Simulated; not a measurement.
**ZrGe (singlet): from Hartree-Fock to the top rungs, def2-TZVPP**

Aim: climb from Hartree-Fock through coupled cluster for ZrGe (singlet) at one geometry and basis, and see what each rung misses.

The runs use an electronic-structure code, Gaussian basis; def2-TZVPP, core rule «outside noble gas», up to 18 orbitals frozen.

Plan: UHF; CCSD(T) on RHF; CCSD(T) on UHF; CCSDT(Q) on RHF.

1 further run of the same task is left out (for a known fault of the program).

### 1 What is computed

The geometry is a PBE0/def2-TZVP stationary point (not a proven minimum). No spin-orbit coupling is included. Elements past krypton take def2 core potentials. The filled d shell of Ge may be among the frozen orbitals whatever the setting's name suggests; the logs give the count.

2 atoms, charge 0, spin multiplicity 1.

Atoms are counted from 1 here; the program's logs count them from 0.

Bond lengths: Zr1–Ge2 2.378 Å.

In the tables R marks a restricted determinant and U an unrestricted one; energies count from the table's Hartree-Fock row.

### 2 UHF

in.yaml

```yaml
crystal:
  periodic: [false, false, false]
  atoms:
    - {symbol: Zr, position_ang: [0.000000, 0.000000, 0.000000]}
    - {symbol: Ge, position_ang: [0.000000, 0.000000, 2.378252]}
basis:
  gaussian: {orbitals: def2-TZVPP}
magnetization: {spin_polarized: true, initial_magnetization: 0}
hamiltonian: {xc: hf}
output: {orbitals: {seedname: orbitals}}
```

The run is started by

```bash
$ dft run in.yaml --threads 1 --pin off --events-out ev --progress --plain --max-ram 2393MiB
```

The log of the run:

```text
Functional definition: HF
  name "HF"
  cite "Fock, Z. Phys. 61, 126 (1930) doi:10.1007/BF01340294"
  parent pbe
  exchange = exact_x
  correlation = 0
911 factors; their error is unknown
mean field evaluation 1: about -57728.7480 eV, gradient 2.2e1 eV
mean field evaluation 2: about -57722.2379 eV, gradient 4.2e1 eV
mean field evaluation 4: about -57733.7144 eV, gradient 1.4e0 eV
mean field evaluation 8: about -57733.8622 eV, gradient 8.4e-2 eV
mean field evaluation 16: about -57735.2656 eV, gradient 1.3e0 eV
mean field evaluation 32: about -57736.9467 eV, gradient 7.4e-5 eV
mean field evaluation 64: about -57736.1808 eV, gradient 1.1e-2 eV
mean field evaluation 96: about -57736.7992 eV, gradient 2.2e-6 eV
mean field evaluation 128: about -57736.9354 eV, gradient 3.3e-1 eV
mean field evaluation 160: about -57736.1220 eV, gradient 1.3e0 eV
mean field evaluation 192: about -57733.5160 eV, gradient 6.2e0 eV
mean field evaluation 224: about -57735.0767 eV, gradient 7.6e-4 eV
mean field evaluation 256: about -57736.8825 eV, gradient 6.7e-2 eV
mean field evaluation 288: about -57736.8615 eV, gradient 1.0e-1 eV
mean field evaluation 320: about -57736.8981 eV, gradient 3.9e-2 eV
mean field evaluation 352: about -57736.9301 eV, gradient 3.9e-1 eV
mean field evaluation 384: about -57735.3130 eV, gradient 7.9e-1 eV
mean field evaluation 416: about -57736.8975 eV, gradient 1.8e-1 eV
mean field evaluation 448: about -57735.7557 eV, gradient 1.9e0 eV
mean field evaluation 480: about -57735.5173 eV, gradient 4.0e-1 eV
mean field evaluation 512: about -57735.7990 eV, gradient 1.6e0 eV
mean field evaluation 544: about -57735.4847 eV, gradient 9.3e-1 eV
mean field evaluation 576: about -57735.0767 eV, gradient 2.8e-4 eV
mean field evaluation 608: about -57735.8456 eV, gradient 2.0e0 eV
mean field evaluation 640: about -57733.9778 eV, gradient 4.9e0 eV
mean field -57736.94666714 eV, -2121.7936545093 hartree, gradient 6.5e-6 eV, S^2 2.481151; 20 other end points of the search recorded, 0 dependent functions left out
reference -57736.94666714 eV, -2121.7936545093 hartree; 22, 22 occupied and 82, 82 virtual orbitals, 911 factors
Total energy: -57736.94666714 eV, -2121.7936545093 hartree
```

Wall time 40 s (1 thread of Arm Neoverse V2, shared host); peak memory 0.31 GiB.

From the report: ⟨S²⟩ of the determinant 2.481 (pure singlet: 0.00). The determinant is far from a pure spin state, so its energy mixes those of several spin states (harmless only where they are near-degenerate, as at dissociation).

The unrestricted solution breaks the spin symmetry, so the restricted determinant is unstable here.

### 3 CCSD(T) on RHF

in.yaml

```yaml
crystal:
  periodic: [false, false, false]
  atoms:
    - {symbol: Zr, position_ang: [0.000000, 0.000000, 0.000000]}
    - {symbol: Ge, position_ang: [0.000000, 0.000000, 2.378252]}
basis:
  gaussian: {orbitals: def2-TZVPP}
magnetization: {spin_polarized: false}
correlation: {method: ccsd_t, electrons: outside_noble_gas}
```

The command is unchanged.

The log of the run:

```text
Functional definition: HF
  name "HF"
  cite "Fock, Z. Phys. 61, 126 (1930) doi:10.1007/BF01340294"
  parent pbe
  exchange = exact_x
  correlation = 0
701 factors; integrals over basis functions are off by at most 7.8e-4 eV
mean field evaluation 1: about -57729.7778 eV, gradient 3.2e1 eV
mean field evaluation 2: about -57729.9174 eV, gradient 3.2e1 eV
mean field evaluation 4: about -57734.7170 eV, gradient 6.6e0 eV
mean field evaluation 8: about -57734.9858 eV, gradient 1.3e0 eV
mean field evaluation 16: about -57735.0774 eV, gradient 2.5e-6 eV
mean field evaluation 32: about -57720.4496 eV, gradient 3.2e1 eV
mean field evaluation 64: about -57735.0774 eV, gradient 1.5e-6 eV
mean field evaluation 96: about -57734.8466 eV, gradient 2.4e0 eV
mean field evaluation 128: about -57730.7862 eV, gradient 2.0e1 eV
mean field evaluation 160: about -57735.0773 eV, gradient 8.0e-2 eV
mean field evaluation 192: about -57734.6488 eV, gradient 2.4e-3 eV
mean field evaluation 224: about -57732.8578 eV, gradient 1.9e1 eV
mean field evaluation 256: about -57731.2515 eV, gradient 5.4e0 eV
mean field evaluation 288: about -57734.6488 eV, gradient 5.7e-3 eV
mean field evaluation 320: about -57719.9536 eV, gradient 3.1e1 eV
mean field evaluation 352: about -57728.8287 eV, gradient 3.1e1 eV
mean field evaluation 384: about -57732.4893 eV, gradient 1.6e-2 eV
mean field evaluation 416: about -57731.3930 eV, gradient 1.8e-2 eV
mean field evaluation 448: about -57733.3945 eV, gradient 8.7e-1 eV
mean field evaluation 480: about -57734.6486 eV, gradient 5.3e-2 eV
mean field evaluation 512: about -57730.4518 eV, gradient 2.9e-1 eV
mean field evaluation 544: about -57727.8438 eV, gradient 6.1e-2 eV
mean field evaluation 576: about -57733.5544 eV, gradient 5.5e-1 eV
mean field evaluation 608: about -57733.4329 eV, gradient 5.2e0 eV
mean field evaluation 640: about -57731.6533 eV, gradient 6.8e0 eV
mean field evaluation 672: about -57728.4024 eV, gradient 1.4e1 eV
mean field evaluation 704: about -57734.6324 eV, gradient 5.5e-1 eV
mean field evaluation 736: about -57732.9891 eV, gradient 4.5e0 eV
mean field evaluation 768: about -57733.1543 eV, gradient 6.7e0 eV
mean field evaluation 800: about -57733.1555 eV, gradient 6.7e0 eV
mean field evaluation 832: about -57733.1759 eV, gradient 1.0e0 eV
mean field evaluation 864: about -57733.6509 eV, gradient 5.6e0 eV
mean field evaluation 896: about -57733.2239 eV, gradient 4.1e-2 eV
mean field evaluation 928: about -57732.4858 eV, gradient 8.4e-1 eV
mean field evaluation 960: about -57731.6802 eV, gradient 1.1e-1 eV
mean field evaluation 992: about -57731.3834 eV, gradient 3.0e-1 eV
mean field evaluation 1024: about -57731.3930 eV, gradient 4.9e-3 eV
mean field evaluation 1056: about -57731.7684 eV, gradient 5.2e0 eV
mean field evaluation 1088: about -57732.6658 eV, gradient 2.9e0 eV
mean field evaluation 1120: about -57730.4551 eV, gradient 1.9e-2 eV
mean field evaluation 1152: about -57731.1174 eV, gradient 1.4e0 eV
mean field evaluation 1184: about -57725.3807 eV, gradient 2.5e1 eV
mean field evaluation 1216: about -57733.6958 eV, gradient 1.2e0 eV
mean field evaluation 1248: about -57726.5854 eV, gradient 2.2e1 eV
mean field evaluation 1280: about -57734.6485 eV, gradient 6.5e-2 eV
mean field evaluation 1312: about -57735.0774 eV, gradient 1.3e-2 eV
mean field evaluation 1344: about -57733.2092 eV, gradient 7.1e-1 eV
mean field evaluation 1376: about -57732.4891 eV, gradient 1.1e-1 eV
mean field evaluation 1408: about -57733.3477 eV, gradient 1.2e0 eV
mean field evaluation 1440: about -57733.0314 eV, gradient 4.5e0 eV
mean field -57735.07744697 eV, -2121.7249619351 hartree, gradient 2.6e-6 eV, S^2 0.000000; 20 other end points of the search recorded, 0 dependent functions left out; unrestricted orbitals would lower it
mean field evaluation 1472: about -57734.9867 eV, gradient 7.8e0 eV
determinant -57735.07744697 eV, -2121.7249619351 hartree, with singles and doubles -57741.35828921 eV, -2121.9557786302 hartree
determinant -57734.64879994 eV, -2121.7092094471 hartree, with singles and doubles -57740.26661708 eV, -2121.9156604194 hartree
determinant -57733.50699595 eV, -2121.6672489246 hartree, with singles and doubles -57739.74778730 eV, -2121.8965937767 hartree
determinant -57733.22392166 eV, -2121.6568461361 hartree, with singles and doubles -57738.66121778 eV, -2121.8566630832 hartree
determinant -57732.48930208 eV, -2121.6298493648 hartree, with singles and doubles -57738.21142290 eV, -2121.8401334261 hartree
determinant -57731.68040636 eV, -2121.6001229953 hartree, with singles and doubles -57737.09915321 eV, -2121.7992582691 hartree
determinant -57731.39299510 eV, -2121.5895608262 hartree, with singles and doubles -57736.57184613 eV, -2121.7798800914 hartree
mean field evaluation 1504: about -57735.2268 eV, gradient 1.0e0 eV
mean field evaluation 1536: about -57736.3769 eV, gradient 1.4e-2 eV
mean field evaluation 1568: about -57715.7831 eV, gradient 1.2e2 eV
mean field evaluation 1600: about -57736.2545 eV, gradient 1.3e0 eV
mean field evaluation 1632: about -57734.5279 eV, gradient 1.0e0 eV
mean field evaluation 1664: about -57736.3693 eV, gradient 1.1e-1 eV
mean field evaluation 1696: about -57734.5587 eV, gradient 4.7e0 eV
mean field evaluation 1728: about -57736.9104 eV, gradient 1.9e-1 eV
mean field evaluation 1760: about -57736.7965 eV, gradient 3.0e-1 eV
mean field evaluation 1792: about -57736.9256 eV, gradient 1.6e0 eV
mean field evaluation 1824: about -57734.1713 eV, gradient 9.7e0 eV
mean field evaluation 1856: about -57735.4590 eV, gradient 1.7e0 eV
mean field evaluation 1888: about -57736.7914 eV, gradient 5.8e-1 eV
mean field evaluation 1920: about -57736.9464 eV, gradient 1.2e-1 eV
unrestricted determinant -57736.94742310 eV, -2121.7936822903 hartree, S^2 2.4812
18 core orbitals not correlated: weight in the atoms' cores, before any rotation towards them, 0.998 or more for the frozen orbitals, at most 0.001 for the correlated occupied ones
reference -57735.07744697 eV, -2121.7249619351 hartree; 4, 4 occupied and 82, 82 virtual orbitals, 701 factors
second order -6.40258801 eV of doubles, -0.00000000 eV of singles
cycle   1  -6.12890432 eV  change   -1.6e-1 eV  update   3.1e-2
cycle   2  -6.17510254 eV  change   -4.6e-2 eV  update   1.1e-2
cycle   3  -6.16840707 eV  change    6.7e-3 eV  update   4.7e-3
cycle   4  -6.16912419 eV  change   -7.2e-4 eV  update   2.1e-3
cycle   5  -6.17074799 eV  change   -1.6e-3 eV  update   1.2e-3
cycle   6  -6.17019498 eV  change    5.5e-4 eV  update   7.5e-4
cycle   7  -6.17077626 eV  change   -5.8e-4 eV  update   5.0e-4
cycle   8  -6.17069647 eV  change    8.0e-5 eV  update   3.1e-4
cycle   9  -6.17069016 eV  change    6.3e-6 eV  update   1.8e-4
cycle  10  -6.17065499 eV  change    3.5e-5 eV  update   8.2e-5
cycle  11  -6.17065452 eV  change    4.7e-7 eV  update   3.9e-5
cycle  12  -6.17065106 eV  change    3.5e-6 eV  update   1.8e-5
cycle  13  -6.17065830 eV  change   -7.2e-6 eV  update   7.7e-6
perturbative correction -0.64134418 eV, -0.0235689640 hartree
Total energy: -57741.88944945 eV, -2121.9752984090 hartree
```

It took 70 s on 1 thread of Arm Neoverse V2, shared host; peak memory 0.26 GiB.

From the report: correlation -6.8120 eV; T1 0.042; largest double amplitude 0.17.

### 4 CCSD(T) on UHF

in.yaml, as its differences from that of step 3:

```diff
@@ -7,3 +7,3 @@
   gaussian: {orbitals: def2-TZVPP}
-magnetization: {spin_polarized: false}
+magnetization: {spin_polarized: true, initial_magnetization: 0}
 correlation: {method: ccsd_t, electrons: outside_noble_gas}
```

The command is unchanged.

The log of the run:

```text
Functional definition: HF
  name "HF"
  cite "Fock, Z. Phys. 61, 126 (1930) doi:10.1007/BF01340294"
  parent pbe
  exchange = exact_x
  correlation = 0
701 factors; integrals over basis functions are off by at most 7.8e-4 eV
mean field evaluation 1: about -57729.7778 eV, gradient 2.3e1 eV
mean field evaluation 2: about -57729.9174 eV, gradient 2.3e1 eV
mean field evaluation 4: about -57734.7170 eV, gradient 4.7e0 eV
mean field evaluation 8: about -57735.0369 eV, gradient 6.3e-1 eV
mean field evaluation 16: about -57735.0774 eV, gradient 5.1e-5 eV
mean field evaluation 32: about -57736.6882 eV, gradient 1.2e0 eV
mean field evaluation 64: about -57735.9887 eV, gradient 1.6e0 eV
mean field evaluation 96: about -57734.6993 eV, gradient 1.5e1 eV
mean field evaluation 128: about -57736.4897 eV, gradient 8.3e-1 eV
mean field evaluation 160: about -57734.5281 eV, gradient 1.0e0 eV
mean field evaluation 192: about -57736.3695 eV, gradient 1.1e-1 eV
mean field evaluation 224: about -57734.7778 eV, gradient 1.1e1 eV
mean field evaluation 256: about -57735.8374 eV, gradient 4.9e-1 eV
mean field evaluation 288: about -57735.0774 eV, gradient 7.8e-6 eV
mean field evaluation 320: about -57736.8169 eV, gradient 8.9e-6 eV
mean field evaluation 352: about -57736.2538 eV, gradient 1.2e-5 eV
mean field evaluation 384: about -57736.8968 eV, gradient 2.5e-6 eV
mean field evaluation 416: about -57736.8000 eV, gradient 9.0e-4 eV
mean field evaluation 448: about -57736.7062 eV, gradient 3.5e0 eV
mean field evaluation 480: about -57736.8000 eV, gradient 2.9e-6 eV
mean field evaluation 512: about -57736.1024 eV, gradient 6.9e-1 eV
mean field evaluation 544: about -57736.9453 eV, gradient 6.5e-1 eV
mean field evaluation 576: about -57736.9325 eV, gradient 1.4e0 eV
mean field evaluation 608: about -57736.9375 eV, gradient 3.9e-1 eV
mean field evaluation 640: about -57736.8566 eV, gradient 9.0e-1 eV
mean field evaluation 672: about -57733.7589 eV, gradient 1.2e1 eV
mean field evaluation 704: about -57734.5669 eV, gradient 9.4e-1 eV
mean field evaluation 736: about -57736.7071 eV, gradient 2.0e0 eV
mean field evaluation 768: about -57733.3817 eV, gradient 1.2e1 eV
mean field evaluation 800: about -57733.2220 eV, gradient 1.1e1 eV
mean field evaluation 832: about -57736.9474 eV, gradient 2.3e-3 eV
mean field evaluation 864: about -57735.2477 eV, gradient 9.2e-1 eV
mean field evaluation 896: about -57735.0798 eV, gradient 8.1e-1 eV
mean field evaluation 928: about -57736.8968 eV, gradient 8.3e-3 eV
mean field evaluation 960: about -57734.9048 eV, gradient 1.9e0 eV
mean field evaluation 992: about -57736.7685 eV, gradient 7.6e-1 eV
mean field evaluation 1024: about -57735.7655 eV, gradient 1.8e0 eV
mean field evaluation 1056: about -57735.8211 eV, gradient 2.1e-1 eV
mean field evaluation 1088: about -57734.7104 eV, gradient 7.8e0 eV
mean field evaluation 1120: about -57736.3766 eV, gradient 1.9e-2 eV
mean field evaluation 1152: about -57735.0782 eV, gradient 1.4e0 eV
mean field evaluation 1184: about -57735.8093 eV, gradient 1.3e0 eV
mean field evaluation 1216: about -57734.9044 eV, gradient 9.3e-1 eV
mean field evaluation 1248: about -57734.8634 eV, gradient 4.2e-1 eV
mean field evaluation 1280: about -57736.0772 eV, gradient 2.4e-1 eV
mean field evaluation 1312: about -57735.0977 eV, gradient 4.8e-1 eV
mean field evaluation 1344: about -57735.9836 eV, gradient 1.1e0 eV
mean field evaluation 1376: about -57735.7839 eV, gradient 1.3e0 eV
mean field evaluation 1408: about -57735.8829 eV, gradient 6.8e-4 eV
mean field evaluation 1440: about -57736.1814 eV, gradient 1.3e-3 eV
mean field evaluation 1472: about -57735.5437 eV, gradient 1.7e0 eV
mean field evaluation 1504: about -57736.1555 eV, gradient 3.1e-1 eV
mean field evaluation 1536: about -57735.7358 eV, gradient 6.9e-1 eV
mean field evaluation 1568: about -57735.8325 eV, gradient 4.3e-1 eV
mean field evaluation 1600: about -57736.1080 eV, gradient 2.3e-1 eV
mean field evaluation 1632: about -57735.7808 eV, gradient 7.0e-1 eV
mean field evaluation 1664: about -57735.5724 eV, gradient 4.5e-1 eV
mean field evaluation 1696: about -57735.6751 eV, gradient 3.2e-3 eV
mean field evaluation 1728: about -57735.3939 eV, gradient 6.1e-1 eV
mean field evaluation 1760: about -57733.7585 eV, gradient 1.2e1 eV
mean field evaluation 1792: about -57732.5619 eV, gradient 9.0e0 eV
mean field evaluation 1824: about -57731.9840 eV, gradient 1.3e1 eV
mean field evaluation 1856: about -57735.1728 eV, gradient 9.7e0 eV
mean field evaluation 1888: about -57732.8393 eV, gradient 9.7e0 eV
mean field evaluation 1920: about -57733.5745 eV, gradient 1.4e1 eV
mean field evaluation 1952: about -57733.0797 eV, gradient 1.5e1 eV
mean field evaluation 1984: about -57732.7412 eV, gradient 1.0e1 eV
mean field evaluation 2016: about -57734.5092 eV, gradient 9.8e0 eV
mean field evaluation 2048: about -57735.9038 eV, gradient 2.8e0 eV
mean field evaluation 2080: about -57736.1477 eV, gradient 1.9e-4 eV
mean field evaluation 2112: about -57735.0999 eV, gradient 2.6e-4 eV
mean field -57736.94742310 eV, -2121.7936822903 hartree, gradient 2.0e-6 eV, S^2 2.481150; 44 other end points of the search recorded, 0 dependent functions left out
determinant -57736.94742310 eV, -2121.7936822903 hartree, with singles and doubles -57741.02246247 eV, -2121.9434372252 hartree
determinant -57736.89681698 eV, -2121.7918225498 hartree, with singles and doubles -57740.88139057 eV, -2121.9382529284 hartree
determinant -57736.81689172 eV, -2121.7888853507 hartree, with singles and doubles -57740.71359596 eV, -2121.9320865902 hartree
determinant -57736.79997489 eV, -2121.7882636687 hartree, with singles and doubles -57741.15871178 eV, -2121.9484442947 hartree
determinant -57736.63110209 eV, -2121.7820577075 hartree, with singles and doubles -57740.76483826 eV, -2121.9339697099 hartree
determinant -57736.37687639 eV, -2121.7727150856 hartree, with singles and doubles -57741.09268149 eV, -2121.9460177263 hartree
determinant -57736.25380478 eV, -2121.7681922874 hartree, with singles and doubles -57740.65742726 eV, -2121.9300224286 hartree
determinant -57736.18144009 eV, -2121.7655329341 hartree, with singles and doubles -57740.96568606 eV, -2121.9413507304 hartree
determinant -57736.17047744 eV, -2121.7651300642 hartree, with singles and doubles -57740.74241787 eV, -2121.9331457758 hartree
determinant -57736.14766363 eV, -2121.7642916719 hartree, with singles and doubles -57741.08336124 eV, -2121.9456752136 hartree
determinant -57736.12933485 eV, -2121.7636181017 hartree, with singles and doubles -57740.79668188 eV, -2121.9351399415 hartree
determinant -57736.07746686 eV, -2121.7617119882 hartree, with singles and doubles -57740.39987792 eV, -2121.9205576647 hartree
determinant -57735.92496082 eV, -2121.7561074946 hartree, with singles and doubles -57740.98985103 eV, -2121.9422387767 hartree
determinant -57735.90441720 eV, -2121.7553525305 hartree, with singles and doubles -57740.41005623 eV, -2121.9209317107 hartree
determinant -57735.88294196 eV, -2121.7545633301 hartree, with singles and doubles -57740.31608645 eV, -2121.9174783850 hartree
determinant -57735.67509455 eV, -2121.7469250787 hartree, with singles and doubles -57740.14951607 eV, -2121.9113570365 hartree
determinant -57735.09991596 eV, -2121.7257876551 hartree, with singles and doubles -57739.22231400 eV, -2121.8772829889 hartree
determinant -57734.86467647 eV, -2121.7171427633 hartree, with singles and doubles -57739.15148564 eV, -2121.8746800946 hartree
determinant -57736.94742310 eV, -2121.7936822903 hartree, with singles and doubles -57741.16864978 eV, -2121.9488095096 hartree
determinant -57736.89681698 eV, -2121.7918225498 hartree, with singles and doubles -57740.96741969 eV, -2121.9414144401 hartree
determinant -57736.81689172 eV, -2121.7888853507 hartree, with singles and doubles -57740.73225024 eV, -2121.9327721223 hartree
determinant -57736.79997489 eV, -2121.7882636687 hartree, with singles and doubles -57741.23995018 eV, -2121.9514297510 hartree
determinant -57736.63110209 eV, -2121.7820577075 hartree, with singles and doubles -57740.96325577 eV, -2121.9412614189 hartree
determinant -57736.37687639 eV, -2121.7727150856 hartree, with singles and doubles -57741.18899622 eV, -2121.9495572277 hartree
determinant -57736.25380478 eV, -2121.7681922874 hartree, with singles and doubles -57740.67369997 eV, -2121.9306204396 hartree
determinant -57736.18144009 eV, -2121.7655329341 hartree, with singles and doubles -57741.16602239 eV, -2121.9487129549 hartree
determinant -57736.17047744 eV, -2121.7651300642 hartree, with singles and doubles -57740.70970100 eV, -2121.9319434530 hartree
determinant -57736.14766363 eV, -2121.7642916719 hartree, with singles and doubles -57741.21528700 eV, -2121.9505233957 hartree
determinant -57736.12933485 eV, -2121.7636181017 hartree, with singles and doubles -57741.17759058 eV, -2121.9491380778 hartree
determinant -57735.92496082 eV, -2121.7561074946 hartree, with singles and doubles -57741.02876710 eV, -2121.9436689160 hartree
18 core orbitals not correlated: weight in the atoms' cores, before any rotation towards them, 0.997 or more for the frozen orbitals, at most 0.002 for the correlated occupied ones
reference -57736.79997489 eV, -2121.7882636688 hartree; 4, 4 occupied and 82, 82 virtual orbitals, 701 factors
second order -3.29970489 eV of doubles, -0.00000000 eV of singles
cycle   1  -4.43997431 eV  change    9.8e-7 eV  update   4.4e-6
perturbative correction -0.42221225 eV, -0.0155160140 hartree
WARN: the results are in doubt because among natural orbitals full CI differs from the method by -0.128 eV
Total energy: -57741.66216145 eV, -2121.9669457290 hartree
In doubt: among natural orbitals full CI differs from the method by -0.128 eV
```

Wall time 4.8 min (1 thread of Arm Neoverse V2, shared host); peak memory 0.52 GiB.

From the report: ⟨S²⟩ of the determinant 2.261 (pure singlet: 0.00); correlation -4.8622 eV; T1 0.133; largest double amplitude 0.11. The determinant is far from a pure spin state, so its energy mixes those of several spin states (harmless only where they are near-degenerate, as at dissociation). The program marks this result as in doubt; its last lines say why.

(Part 1 of 2 ends here.)
